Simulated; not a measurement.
# AlRu(100) (Pm-3m bulk, slab 7 Å thick) with one adsorbed N2 in a 2 × 2 cell: what a tunnelling microscope would see, part 2 of 4

The task: relax AlRu(100) (Pm-3m bulk, slab 7 Å thick) with one adsorbed N2 in a 2 × 2 cell and compute the vacuum tail of its states by energy, as an STM tip samples it, and see how charge moves on adsorption.

DFT PBE+D3(BJ), scalar-relativistic, plane waves, PAW. The steps go on from the part before.

**3. Densities by energy window**

The windows are in eV from the zero of bias; a denser mesh resolves them.

Input file input.yaml:

```yaml
crystal:
  lattice:
    - [5.9832, 0.0, 0.0]
    - [0.0, 5.9832, 0.0]
    - [0.0, 0.0, 29.4590001769]
  atoms:
    - { symbol: Ru, position: [0.25, 0.25, 0.3394548335] }
    - { symbol: Ru, position: [0.25, 0.75, 0.3394548335] }
    - { symbol: Ru, position: [0.75, 0.25, 0.3394548335] }
    - { symbol: Ru, position: [0.75, 0.75, 0.3394548335] }
    - { symbol: Al, position: [0.0, 0.0, 0.390230487] }
    - { symbol: Al, position: [0.0, 0.5, 0.390230487] }
    - { symbol: Al, position: [0.5, 0.0, 0.390230487] }
    - { symbol: Al, position: [0.5, 0.5, 0.390230487] }
    - { symbol: Ru, position: [0.25, 0.25, 0.4410061404] }
    - { symbol: Ru, position: [0.25, 0.75, 0.4410061404] }
    - { symbol: Ru, position: [0.75, 0.25, 0.4410061404] }
    - { symbol: Ru, position: [0.75, 0.75, 0.4410061404] }
    - { symbol: Al, position: [0.0002263976, 0.0002263976, 0.4905348439] }
    - { symbol: Al, position: [0.0002263976, 0.4997736024, 0.4905348439] }
    - { symbol: Al, position: [0.4997736024, 0.0002263976, 0.4905348439] }
    - { symbol: Al, position: [0.4997736024, 0.4997736024, 0.4905348439] }
    - { symbol: Ru, position: [0.25, 0.25, 0.5428262985] }
    - { symbol: Ru, position: [0.25, 0.75, 0.5427156395] }
    - { symbol: Ru, position: [0.75, 0.25, 0.5427156395] }
    - { symbol: Ru, position: [0.75, 0.75, 0.5423624423] }
    - { symbol: Al, position: [-0.0004843689, -0.0004843689, 0.585402412] }
    - { symbol: Al, position: [-0.0004843689, 0.5004843689, 0.585402412] }
    - { symbol: Al, position: [0.5004843689, -0.0004843689, 0.585402412] }
    - { symbol: Al, position: [0.5004843689, 0.5004843689, 0.585402412] }
    - { symbol: "N", position: [0.75, 0.75, 0.7006110794] }
    - { symbol: "N", position: [0.75, 0.75, 0.7380656568] }
basis:
  ecutwfc: 420.0
  fft_grid_basis: typed
kpoints:
  mp_grid: { grid: [10, 10, 1] }
hamiltonian:
  xc: pbe
  dispersion: d3bj
  pseudopotentials: { kind: paw }
scf:
  occupations: { method: gaussian, width: 0.1 }
output:
  forces: true
  eigenvalues: true
  band_densities:
    - { e_range: [-2.0, -1.0] }
    - { e_range: [-1.0, -0.5] }
    - { e_range: [-0.5, -0.25] }
    - { e_range: [-0.25, 0.0] }
    - { e_range: [0.0, 0.25] }
    - { e_range: [0.25, 0.5] }
    - { e_range: [0.5, 1.0] }
    - { e_range: [1.0, 1.5] }
  band_residual_tolerance: 1.0e-05
  write_potential: true
  elf: true
  write_density: true
  volumetric_format: npy
efield:
  axis: 3
  dipole_correction: true
  ramp_width: 0.04
checkpoint:
  read: start.run
  write: ck
  compress: false
  write_wavefunctions: false
  write_every: 100000
```

Started as:

```console
$ dft run input.yaml --threads 4 --pin off --max-ram 8847MiB --backend cpu --events-out ev --progress --plain --runs-dir out
```

The log of the run:

```text
Warning: RAYON_NUM_THREADS=4 ignored (pool sized by the plan → 4); use --threads N
[... 10 set-up lines as earlier in the session ...]
Crystal: 26 atoms, lattice volume = 1054.593 Å³
Basis set: ecut = 420 eV, 20467 PW (Γ), exchange–correlation on 80×80×400 points (8 copies of the dense FFT grid, shifted against one another)
Bands: 145, of which v1, the nominal top of the filled ones, is band 119 counted from 1 (118 counted from 0)
[... 2 set-up lines as earlier in the session ...]
k-points: 21 of 100
[... 7 set-up lines as earlier in the session ...]
Initial density: read from a saved state, or passed on in memory by an earlier SCF of this step, an earlier step, the calling program or the single point that the run made first
[... 2 set-up lines as earlier in the session ...]
iter 1 solved again at ethr=1.32e-4 eV; its pass at ethr=3.10e-3 eV (dr2=3.15e-1 eV) is discarded
SCF iter   1: F=—  HF=-77775.067645 eV  |F-HF|=—  |Δ(HF+E_count)|=         —  Δρ=1.72e-3  dr2=3.64e-1  ethr=1.32e-4  p=0.205 e·Å  D=3.52e-2 V/Å  ΔV_dip=-1.04 eV  dr2_dipole=7.86e-2  V_vac-E_F(+/−)=3.28/4.32 eV  ⟨swp⟩=2.4  Hψ=18121  notcnv=0
efield: sawtooth ramp at fractional position 0.9800 (handed on by an earlier solve), width 0.0400; the density the first Hamiltonian is built on has a dipole p = 0.205 e·Å; the dipole correction subtracts the counter field D = 3.52e-2 V/Å, which shifts the + side's vacuum level by -1.04 eV against the − side's; the planar-averaged density in the ramp window peaks in size at 9.2e-7 e/Å³
preconditioner: auto → LDOS  [metal: Δε(μ)=0.011 eV  Ē_g=5.070 eV  σ=0.100 eV  W_gap=0.06  n_scr=158 (ndim 8)  ℏωp=13.5 eV  f_vac=0.594  D(μ)=20.78/eV (n_scr^D=120)  β→1.0]
SCF iter   2: F=—  HF=-77775.058986 eV  |F-HF|=—  |Δ(HF+E_count)|=   8.66e-3  Δρ=8.88e-4  dr2=6.85e-3  ethr=1.32e-4  p=0.203 e·Å  D=3.49e-2 V/Å  ΔV_dip=-1.03 eV  dr2_dipole=1.78e-4  V_vac-E_F(+/−)=3.27/4.30 eV  ⟨swp⟩=2.2  Hψ=3154  notcnv=0  defer=3
SCF iter   3: F=—  HF=-77775.059738 eV  |F-HF|=—  |Δ(HF+E_count)|=   7.52e-4  Δρ=3.79e-4  dr2=2.16e-3  ethr=2.88e-6  p=0.201 e·Å  D=3.45e-2 V/Å  ΔV_dip=-1.02 eV  dr2_dipole=1.05e-4  V_vac-E_F(+/−)=3.29/4.30 eV  ⟨swp⟩=2.9  Hψ=6485  notcnv=0  defer=3
SCF iter   4: F=—  HF=-77775.059514 eV  |F-HF|=—  |Δ(HF+E_count)|=   2.24e-4  Δρ=7.86e-5  dr2=1.79e-4  ethr=9.09e-7  p=0.202 e·Å  D=3.46e-2 V/Å  ΔV_dip=-1.02 eV  dr2_dipole=1.36e-5  V_vac-E_F(+/−)=3.28/4.30 eV  ⟨swp⟩=2.0  Hψ=4147  notcnv=0  defer=3
SCF iter   5: F=—  HF=-77775.059540 eV  |F-HF|=—  |Δ(HF+E_count)|=   2.52e-5  Δρ=4.50e-5  dr2=3.88e-5  ethr=7.51e-8  p=0.201 e·Å  D=3.46e-2 V/Å  ΔV_dip=-1.02 eV  dr2_dipole=6.51e-7  V_vac-E_F(+/−)=3.29/4.30 eV  ⟨swp⟩=2.0  Hψ=4618  notcnv=0  defer=3
SCF iter   6: F=—  HF=-77775.057364 eV  |F-HF|=—  |Δ(HF+E_count)|=   2.18e-3  Δρ=2.99e-5  dr2=1.30e-5  ethr=1.63e-8  p=0.202 e·Å  D=3.46e-2 V/Å  ΔV_dip=-1.02 eV  dr2_dipole=2.76e-7  V_vac-E_F(+/−)=3.28/4.30 eV  ⟨swp⟩=2.2  Hψ=3809  notcnv=0  defer=3
SCF iter   7: F=—  HF=-77775.057365 eV  |F-HF|=—  |Δ(HF+E_count)|=   1.74e-6  Δρ=8.56e-6  dr2=1.50e-6  ethr=5.47e-9  p=0.202 e·Å  D=3.46e-2 V/Å  ΔV_dip=-1.02 eV  dr2_dipole=1.26e-10  V_vac-E_F(+/−)=3.28/4.30 eV  ⟨swp⟩=2.2  Hψ=3669  notcnv=0  defer=3
SCF iter   8: F=—  HF=-77775.057366 eV  |F-HF|=—  |Δ(HF+E_count)|=   1.02e-6  Δρ=2.78e-6  dr2=1.10e-7  ethr=6.29e-10  p=0.202 e·Å  D=3.46e-2 V/Å  ΔV_dip=-1.02 eV  dr2_dipole=2.04e-10  V_vac-E_F(+/−)=3.28/4.30 eV  ⟨swp⟩=2.1  Hψ=4264  notcnv=0  defer=3
SCF iter   9: F=-77775.057367 eV  HF=-77775.057366 eV  |F-HF|=3.52e-7  |Δ(HF+E_count)|=   1.20e-7  Δρ=1.07e-6  dr2=1.71e-8  ethr=4.20e-11  p=0.202 e·Å  D=3.46e-2 V/Å  ΔV_dip=-1.02 eV  dr2_dipole=2.50e-10  V_vac-E_F(+/−)=3.28/4.30 eV  ⟨swp⟩=30.8  Hψ=28076  notcnv=0
SCF 1 converged in 9 iterations: F = -77775.057367 eV  dr2 = 1.71e-8
NSCF: frozen V_eff on 7 k-points
efield: sawtooth ramp at fractional position 0.9800 (kept from the solve that this one continues, or follows in the run), width 0.0400; the density the first Hamiltonian is built on has a dipole p = 0.202 e·Å; the dipole correction subtracts the counter field D = 3.46e-2 V/Å, which shifts the + side's vacuum level by -1.02 eV against the − side's; the planar-averaged density in the ramp window peaks in size at 9.2e-7 e/Å³
WARN: The output density's exchange-correlation potential varies sharply where the density is thin. Do not read a vacuum level from v_tot or v_xc, or from such a field of the output density. On a cell that repeats whose density bears no net charge and no dipole along the vacuum's axis use v_es (v_loc + v_h of the components); under efield.dipole_correction with no amplitude use v_es + v_field, which holds any external_charges[].barrier, or the levels of the report's work_function block, which leave it out; under a non-zero efield.amplitude the vacuum is tilted and has no level; on a cell that repeats and bears such a dipole with no correction it is tilted too, and efield.dipole_correction with no amplitude gives each side of its ramp a level where efield: is served; in a cell that repeats whose density bears a net charge (total_charge, or a fill off its count) it is curved and has none; of a slab under crystal.periodic whose density bears no net charge use v_es, which has a level on each side, short of where the two are joined; of another it falls or rises all the way out and has none; of a slab beside external_charges read slab_vacuum_level instead, which it has where they leave it neutral. The grid or the basis barely resolves most such structure, and the values can differ between equally converged runs; as a rule a tighter scf.convergence.dr2_threshold does not remove it. Where the density itself ripples (under the LDA too) a higher basis.ecutwfc lessens it. The files hold the spikes' plane waves up to the density's cutoff. Files: v_tot_of_output_density and the like, and their columns of v_z.tsv (output.write_potential); v_xc_of_output_density and the like, and their columns of v_comp_z.tsv (output.write_potential_components). Measured: with its Gaussian average of σ = 0.25 Å subtracted twice, the exchange-correlation potential is over 0.1 eV at 1668 of the grid points where the equally averaged density (valence and model cores) is under 1e-3 e/Å³, and 0.822 eV at the most among them, at an averaged density of 2.5e-4 e/Å³. The input density's (outcome.potential() and, of a run that writes arrays, v_tot and v_xc) is over 0.1 eV, so measured, at 2721 points of its own thin density, 0.821 eV at the most. See output.write_potential in the manual, Limitations
SCF converged after 9 iterations
Free energy (F): -77775.057367 eV
Harris-Foulkes:  -77775.057366 eV  (|F-HF|=3.52e-7)
Internal energy: -77774.951238 eV  (E = F + TS)
E sigma→0 (E₀):  -77775.004302 eV
Entropy (-TS):   -0.106129 eV (-4.082 meV/atom)
Fermi energy:    2.635966 eV
Dipole field:    D = 0.034615 V/Å  (p = 0.201736 e·Å, saw-weighted, corrected)
Work function:   Φ+ = 3.2846 eV   Φ− = 4.3043 eV
Levels:          The Fermi level and band energies are counted from a zero that moves with the ramp; work functions are not
--- Per-component energies (eV) ---
  E_band       = -4607.649482
  E_kinetic    = 6751.831873
  E_local      = -335936.339823  (includes V_loc(G=0)·N_el)
  E_nonlocal   = 4361.482031
  E_hartree    = 163171.676021
  E_xc         = -2885.709811
  E_vxc        = -3372.051050  (∫ρ·V_xc dr)
  E_paw        = -47408.041554  (= ΣΔE_a)
  E_vpaw       = -2765.616608  (= ΣTr[D̂ρ^β])
  E_aug_tail   = -0.001953  (compensation charges beyond the density's cutoff)
  E_efield     = 0.003492  (sawtooth field / dipole correction)
  E_vefield    = 9.728098  (∫n·V_field dr)
  E_ewald      = 134179.489503
  E_disp       = -9.341018  (pairwise vdW)
  E_smearing   = -0.106129  (= −TS)
  E_closure    = 0.000000  (closes the sum)
  Σ components = -77775.057367   (vs F -77775.057367, Δ=0.00e0)
--- Forces (eV/Å), atoms counted from 1 ---
  atom   1  Ru     0.00000000     0.00000000     0.67104661
  atom   2  Ru    -0.00000000     0.00000000     0.67871555
  atom   3  Ru    -0.00000000     0.00000000     0.67871555
  atom   4  Ru    -0.00000000     0.00000000     0.66591329
  atom   5  Al    -0.00174303    -0.00174303    -0.18395983
  atom   6  Al    -0.00174303     0.00174303    -0.18395983
  atom   7  Al     0.00174303    -0.00174303    -0.18395983
  atom   8  Al     0.00174303     0.00174303    -0.18395983
  atom   9  Ru    -0.00000000     0.00000000    -0.47766297
  atom  10  Ru     0.00000000     0.00000000    -0.47553591
  atom  11  Ru     0.00000000     0.00000000    -0.47553591
  atom  12  Ru    -0.00000000     0.00000000    -0.49376264
  atom  13  Al    -0.00289522    -0.00289522    -0.01388450
  atom  14  Al    -0.00289522     0.00289522    -0.01388450
  atom  15  Al     0.00289522    -0.00289522    -0.01388450
  atom  16  Al     0.00289522     0.00289522    -0.01388450
  atom  17  Ru    -0.00000000     0.00000000     0.03855660
  atom  18  Ru     0.00000000     0.00000000     0.04048703
  atom  19  Ru    -0.00000000     0.00000000     0.04048703
  atom  20  Ru     0.00000000     0.00000000     0.03508820
  atom  21  Al    -0.00262611    -0.00262611    -0.03471172
  atom  22  Al    -0.00262611     0.00262611    -0.03471172
  atom  23  Al     0.00262611    -0.00262611    -0.03471172
  atom  24  Al     0.00262611     0.00262611    -0.03471172
  atom  25  N      0.00000000     0.00000000     0.01770954
  atom  26  N      0.00000000     0.00000000    -0.01399780
  max |Σ_I F_I| component: 2.85e-8 eV/Å
--- Band table (eV; the first three rows and the last of 21) ---
  k-point 0: bands = ["-69.2984", "-69.2855", "-69.2783", "-69.2638", "-69.2369", "-69.2225", "-69.2202", "-69.2060", "-69.1951", "-69.1811", "-69.1795", "-69.1657", "-39.4951", "-39.4951", "-39.4689", "-39.4689", "-39.4139", "-39.3918", "-39.3850", "-39.3768", "-39.3768", "-39.3660", "-39.3520", "-39.3520", "-39.3205", "-39.3029", "-39.3029", "-39.3023", "-39.2947", "-39.2829", "-39.2829", "-39.2816", "-39.2816", "-39.2769", "-39.2640", "-39.2640", "-39.2222", "-39.2057", "-39.2024", "-39.1862", "-39.1710", "-39.1710", "-39.1529", "-39.1529", "-39.1109", "-39.1109", "-39.0947", "-39.0947", "-22.3243", "-7.7340", "-6.9127", "-5.7656", "-5.7656", "-5.7488", "-4.4793", "-3.8541", "-3.6161", "-3.4025", "-3.4025", "-3.0183", "-3.0183", "-2.9861", "-2.9831", "-2.8280", "-2.6765", "-2.6765", "-2.2349", "-1.9359", "-1.9343", "-1.8203", "-1.8203", "-1.2253", "-1.2228", "-1.0904", "-0.9038", "-0.9038", "-0.6332", "-0.5207", "-0.4943", "-0.4937", "-0.0774", "-0.0734", "-0.0090", "0.0126", "0.4805", "0.4805", "0.5555", "0.5648", "0.6963", "0.7026", "0.7599", "0.7599", "0.9530", "0.9530", "1.0217", "1.0396", "1.1365", "1.1365", "1.1383", "1.1400", "1.5062", "1.5488", "1.5488", "1.8265", "1.8265", "1.8613", "1.8619", "2.1830", "2.1830", "2.3289", "2.3289", "2.5170", "2.5360", "2.5764", "2.5764", "2.6269", "2.6269", "2.8496", "2.8789", "2.8789", "3.2378", "3.2420", "3.2420", "3.3352", "3.5167", "3.6657", "3.6728", "3.9657", "3.9802", "3.9802", "4.1442", "4.2969", "4.3929", "4.4032", "4.4319", "4.4319", "4.4354", "4.7505", "4.7517", "5.2482", "5.5765", "6.3254", "6.3303", "6.6025", "6.7757"]
  k-point 1: bands = ["-69.2980", "-69.2855", "-69.2784", "-69.2641", "-69.2365", "-69.2226", "-69.2201", "-69.2064", "-69.1947", "-69.1811", "-69.1794", "-69.1660", "-39.4945", "-39.4900", "-39.4695", "-39.4639", "-39.4133", "-39.3919", "-39.3850", "-39.3762", "-39.3719", "-39.3665", "-39.3526", "-39.3472", "-39.3200", "-39.3024", "-39.3023", "-39.2982", "-39.2947", "-39.2882", "-39.2825", "-39.2821", "-39.2776", "-39.2769", "-39.2691", "-39.2644", "-39.2218", "-39.2057", "-39.2024", "-39.1866", "-39.1761", "-39.1705", "-39.1579", "-39.1534", "-39.1156", "-39.1105", "-39.0993", "-39.0951", "-22.3243", "-7.7338", "-6.8651", "-5.7668", "-5.7657", "-5.7051", "-4.4784", "-3.8290", "-3.6668", "-3.5971", "-3.3833", "-3.3174", "-3.0097", "-2.9685", "-2.9302", "-2.8123", "-2.6740", "-2.3484", "-2.1993", "-1.8858", "-1.8813", "-1.7884", "-1.7702", "-1.2015", "-1.1981", "-1.0716", "-0.9077", "-0.8867", "-0.6151", "-0.5404", "-0.4991", "-0.4592", "-0.1041", "-0.1032", "-0.0510", "0.0138", "0.3909", "0.4626", "0.5068", "0.5481", "0.5882", "0.6719", "0.7336", "0.7748", "0.8527", "0.9483", "1.0078", "1.0170", "1.0974", "1.1456", "1.1712", "1.4804", "1.4970", "1.5370", "1.6204", "1.7297", "1.7390", "1.8329", "1.8889", "2.1428", "2.1767", "2.2200", "2.2927", "2.4391", "2.4657", "2.4701", "2.6344", "2.6880", "2.7969", "2.8254", "2.8492", "2.8732", "3.1983", "3.2797", "3.2808", "3.3040", "3.5493", "3.6533", "3.7058", "3.7131", "3.9815", "3.9891", "4.0863", "4.1188", "4.2618", "4.4193", "4.4464", "4.5831", "4.6934", "4.7615", "4.7819", "5.2837", "5.6218", "6.2707", "6.3770", "6.4034", "6.6505"]
  k-point 2: bands = ["-69.2970", "-69.2858", "-69.2783", "-69.2650", "-69.2354", "-69.2232", "-69.2195", "-69.2075", "-69.1937", "-69.1819", "-69.1787", "-69.1671", "-39.4927", "-39.4751", "-39.4713", "-39.4496", "-39.4116", "-39.3927", "-39.3846", "-39.3745", "-39.3680", "-39.3574", "-39.3544", "-39.3333", "-39.3186", "-39.3034", "-39.3028", "-39.3008", "-39.2945", "-39.2847", "-39.2838", "-39.2836", "-39.2812", "-39.2786", "-39.2657", "-39.2639", "-39.2205", "-39.2064", "-39.2017", "-39.1909", "-39.1879", "-39.1722", "-39.1693", "-39.1546", "-39.1294", "-39.1127", "-39.1093", "-39.0962", "-22.3243", "-7.7333", "-6.7232", "-5.7687", "-5.7655", "-5.5762", "-4.4772", "-4.2278", "-3.7580", "-3.5460", "-3.5431", "-3.3314", "-3.1619", "-2.9859", "-2.7712", "-2.7706", "-2.6642", "-2.0943", "-2.0302", "-1.8325", "-1.7453", "-1.6949", "-1.4790", "-1.1641", "-1.1424", "-1.0172", "-0.9395", "-0.8047", "-0.6653", "-0.5709", "-0.4353", "-0.3984", "-0.3464", "-0.1822", "-0.0174", "0.0213", "0.0847", "0.3770", "0.4155", "0.4584", "0.6033", "0.6505", "0.6977", "0.7523", "0.8344", "0.9327", "1.0009", "1.0351", "1.1335", "1.1723", "1.2656", "1.2709", "1.4775", "1.5043", "1.5350", "1.8508", "1.8867", "1.9465", "1.9650", "1.9889", "2.1203", "2.1618", "2.1672", "2.1945", "2.2961", "2.3030", "2.6188", "2.6788", "2.6796", "2.8462", "2.8568", "2.9540", "3.0871", "3.2289", "3.3266", "3.3646", "3.3873", "3.6379", "3.6954", "3.7523", "3.8249", "3.9612", "4.0348", "4.0965", "4.2307", "4.4796", "4.5723", "4.6899", "4.7910", "4.8579", "4.8982", "5.3853", "5.7475", "5.8142", "6.3650", "6.4997", "6.7609"]
  k-point 20: bands = ["-69.2856", "-69.2856", "-69.2832", "-69.2717", "-69.2226", "-69.2226", "-69.2216", "-69.2189", "-69.1811", "-69.1811", "-69.1797", "-69.1794", "-39.3928", "-39.3928", "-39.3894", "-39.3844", "-39.3834", "-39.3821", "-39.3801", "-39.3798", "-39.3798", "-39.3792", "-39.3706", "-39.3706", "-39.3028", "-39.3028", "-39.3003", "-39.2890", "-39.2666", "-39.2663", "-39.2653", "-39.2653", "-39.2629", "-39.2626", "-39.2609", "-39.2609", "-39.2063", "-39.2063", "-39.2043", "-39.2030", "-39.1989", "-39.1989", "-39.1985", "-39.1985", "-39.1974", "-39.1969", "-39.1961", "-39.1961", "-22.3242", "-7.7310", "-5.7730", "-5.7730", "-4.8162", "-4.8123", "-4.8119", "-4.8119", "-4.4656", "-3.9132", "-3.9132", "-3.9097", "-3.9020", "-2.9528", "-2.9528", "-2.9499", "-2.9389", "-0.8764", "-0.8764", "-0.8756", "-0.8709", "-0.7420", "-0.7420", "-0.7379", "-0.7325", "-0.6704", "-0.6685", "-0.6661", "-0.6661", "-0.2477", "-0.2477", "-0.2461", "-0.2461", "-0.1352", "-0.1352", "-0.1319", "-0.1258", "0.2001", "0.2001", "0.2016", "0.2029", "0.7412", "0.7412", "0.7448", "0.7485", "1.1448", "1.1448", "1.1485", "1.1519", "1.1851", "1.1867", "1.1905", "1.1905", "1.2348", "1.2365", "1.2365", "1.2405", "1.5050", "1.5065", "1.5076", "1.5076", "1.6725", "1.6756", "1.6757", "1.6757", "1.9429", "1.9437", "1.9461", "1.9461", "1.9846", "1.9846", "1.9852", "1.9854", "2.0247", "2.0247", "2.0400", "2.0871", "3.6417", "3.6417", "4.0221", "4.0888", "4.1493", "4.1493", "5.1457", "5.1994", "5.1994", "5.2266", "6.1431", "6.1527", "6.1535", "6.1535", "6.9957", "6.9957", "7.0154", "7.1942", "7.2725", "7.2725"]
--- Band densities, each state counted as filled ---
  window                                       electrons  max residual (eV)  cut levels
  e_range: [-2, -1]                            31.260000             3.5e-9           0
  e_range: [-1, -0.5]                          15.760000             3.5e-9           0
  e_range: [-0.5, -0.25]                        6.800000             3.4e-9           0
  e_range: [-0.25, 0]                           4.840000             5.7e-9           0
  e_range: [0, 0.25]                            5.500000             4.4e-6           0
  e_range: [0.25, 0.5]                          2.000000             3.5e-6           0
  e_range: [0.5, 1]                             7.260000             3.3e-6           0
  e_range: [1, 1.5]                             7.780000             3.4e-6           0
```

Run time: 6.5 min. Hardware: 4 threads of Arm Neoverse N1, shared host; peak memory 4.5 GiB.

Read from this run: work function 3.28 eV (top face), 4.30 eV (bottom face); dipole along +c 0.202 e·Å per cell.

band_densities.tsv:

```
# window	n_electrons	max_residual_ev	n_cut_levels
# fermi_ev = 2.635966
# range_zeros_ev = 2.635966
# range_zeros_ev: from where a range's energies are measured, in spin up and in spin down where the run solves two channels
e_range_-2_-1	31.260000	3.489e-9	0
e_range_-1_-0.5	15.760000	3.452e-9	0
e_range_-0.5_-0.25	6.800000	3.362e-9	0
e_range_-0.25_0	4.840000	5.729e-9	0
e_range_0_0.25	5.500000	4.448e-6	0
e_range_0.25_0.5	2.000000	3.516e-6	0
e_range_0.5_1	7.260000	3.346e-6	0
e_range_1_1.5	7.780000	3.403e-6	0
```

(Part 2 of 4 ends here.)
